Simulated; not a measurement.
# Ge2H4 (triplet): inputs that go wrong

3 inputs are run for Ge2H4 (triplet) as typed; the log has to tell whether the result can be used and what must change.

Program: an electronic-structure code, Gaussian basis. Level of theory: the settings change from run to run. These are calculated values, not measurements.

15 further runs of the same task are left out: 4 that didn't finish, 11 set aside as unsound or not needed.

### 1 What is computed

The geometry is a PBE0/def2-TZVP stationary point (not a proven minimum). No spin-orbit coupling is included. 

6 atoms, charge 0, spin multiplicity 3.

Atoms are counted from 1 here; the program's logs count them from 0.

Bond lengths: Ge1–Ge2 2.455 Å, Ge1–H3 1.549 Å, Ge1–H4 1.549 Å, Ge2–H5 1.549 Å, Ge2–H6 1.549 Å. Angles: Ge2–Ge1–H3 111.7°, Ge2–Ge1–H4 111.7°, H3–Ge1–H4 107.9°, Ge1–Ge2–H5 111.7°, Ge1–Ge2–H6 111.7°, H5–Ge2–H6 107.9°.

Geometry (Å):

```xyz
6
Ge2H4
Ge    0.01917    0.00000    1.22762
Ge    0.01917    0.00000   -1.22762
H    -0.69059    1.25228    1.80043
H    -0.69059   -1.25228    1.80043
H    -0.69059    1.25228   -1.80043
H    -0.69059   -1.25228   -1.80043
```

### 2 Try 1

Contents of in.yaml:

```yaml
crystal:
  periodic: [false, false, false]
  atoms:
    - {symbol: Ge, position_ang: [0.019165, 0.000000, 1.227623]}
    - {symbol: Ge, position_ang: [0.019165, 0.000000, -1.227623]}
    - {symbol: H, position_ang: [-0.690593, 1.252282, 1.800430]}
    - {symbol: H, position_ang: [-0.690593, -1.252282, 1.800430]}
    - {symbol: H, position_ang: [-0.690593, 1.252282, -1.800430]}
    - {symbol: H, position_ang: [-0.690593, -1.252282, -1.800430]}
basis:
  gaussian: {orbitals: STO-3G}
magnetization: {spin_polarized: false, initial_magnetization: 2}
correlation: {active_space: {ras: {orbitals: [15, 2, 5], electrons: 33, max_holes: 2, max_particles: 2}, fixed_orbitals: true}}
```

Started as:

```sh
$ dft run in.yaml --threads 1 --pin off --events-out ev --progress --plain --max-ram 2393MiB
```

What it wrote:

```text
Functional definition: HF
  name "HF"
  cite "Fock, Z. Phys. 61, 126 (1930) doi:10.1007/BF01340294"
  parent pbe
  exchange = exact_x
  correlation = 0
409 factors; integrals over basis functions are off by at most 2.8e-5 eV
mean field evaluation 1: about -111722.9645 eV, gradient 7.4e0 eV
mean field evaluation 2: about -111722.9685 eV, gradient 7.4e0 eV
mean field evaluation 4: about -111723.6481 eV, gradient 3.4e-1 eV
mean field evaluation 8: about -111723.6483 eV, gradient 2.0e-6 eV
mean field -111723.64834011 eV, -4105.7683474902 hartree, gradient 2.9e-6 eV, S^2 2.000000; 0 other end points of the search recorded, 0 dependent functions left out
reference -111723.64834011 eV, -4105.7683474902 hartree; 35, 33 occupied and 5, 7 virtual orbitals, 409 factors
Error: 33 electrons in 22 orbitals form no window around the highest filled level of the reference
```

Wall time 0.27 s (1 thread of Arm Neoverse V2, shared host).

What is wrong: The run stopped with an error. The electron count of the restricted space is wrong. To mend it, count the correlated electrons again.

### 3 Try 2

Contents of in.yaml:

```yaml
crystal:
  periodic: [false, false, false]
  atoms:
    - {symbol: Ge, position_ang: [0.019165, 0.000000, 1.227623]}
    - {symbol: Ge, position_ang: [0.019165, 0.000000, -1.227623]}
    - {symbol: H, position_ang: [-0.690593, 1.252282, 1.800430]}
    - {symbol: H, position_ang: [-0.690593, -1.252282, 1.800430]}
    - {symbol: H, position_ang: [-0.690593, 1.252282, -1.800430]}
    - {symbol: H, position_ang: [-0.690593, -1.252282, -1.800430]}
basis:
  gaussian: {orbitals: STO-3G, point_charges: [{charge: 0.50, position_ang: [3.831, -0.541, -0.888]}]}
magnetization: {spin_polarized: false, initial_magnetization: 2}
hamiltonian: {pseudopotentials: {relativity: none}}
correlation: {method: sc_nevpt2, electrons: outside_noble_gas}
accuracy: high
```

The command is unchanged.

What it wrote:

```text
Error: this correlation method needs an active space: name one as the reference
```

Wall time 0.03 s (1 thread of Arm Neoverse V2, shared host).

Diagnosis: The run was refused. This method needs an active space and has none. To mend it, add an active_space block.

### 4 Try 3

Contents of in.yaml:

```yaml
crystal:
  periodic: [false, false, false]
  atoms:
    - {symbol: Ge, position_ang: [0.019165, 0.000000, 1.227623]}
    - {symbol: Ge, position_ang: [0.019165, 0.000000, -1.227623]}
    - {symbol: H, position_ang: [-0.690593, 1.252282, 1.800430]}
    - {symbol: H, position_ang: [-0.690593, -1.252282, 1.800430]}
    - {symbol: H, position_ang: [-0.690593, 1.252282, -1.800430]}
    - {symbol: H, position_ang: [-0.690593, -1.252282, -1.800430]}
basis:
  gaussian: {orbitals: "6-31G*"}
magnetization: {spin_polarized: false, initial_magnetization: 2}
correlation: {active_space: {window: {electrons: 4, orbitals: 4}, states: [{multiplicity: 3, weights: []}]}}
```

Launched as before.

What it wrote:

```text
Error: set 0 has no weights, but each of its states needs one positive weight
```

Run time: 0.03 s. Hardware: 1 thread of Arm Neoverse V2, shared host.

Diagnosis: The run was refused. The list of states asked for (weights, spin or count) can't be met. To mend it, mend what the message names.

### 5 How the runs ended

| try | level | ended | cause | time |
| --- | --- | --- | --- | --- |
| 1 | CISD/STO-3G | stopped by an error | the electron count of the restricted space is wrong | 0.27 s |
| 2 | 'sc_nevpt2'/STO-3G | refused | this method needs an active space and has none | 0.03 s |
| 3 | CASSCF(4,4)/6-31G* | refused | the list of states asked for (weights, spin or count) can't be met | 0.03 s |

1 stopped by an error, 2 refused.
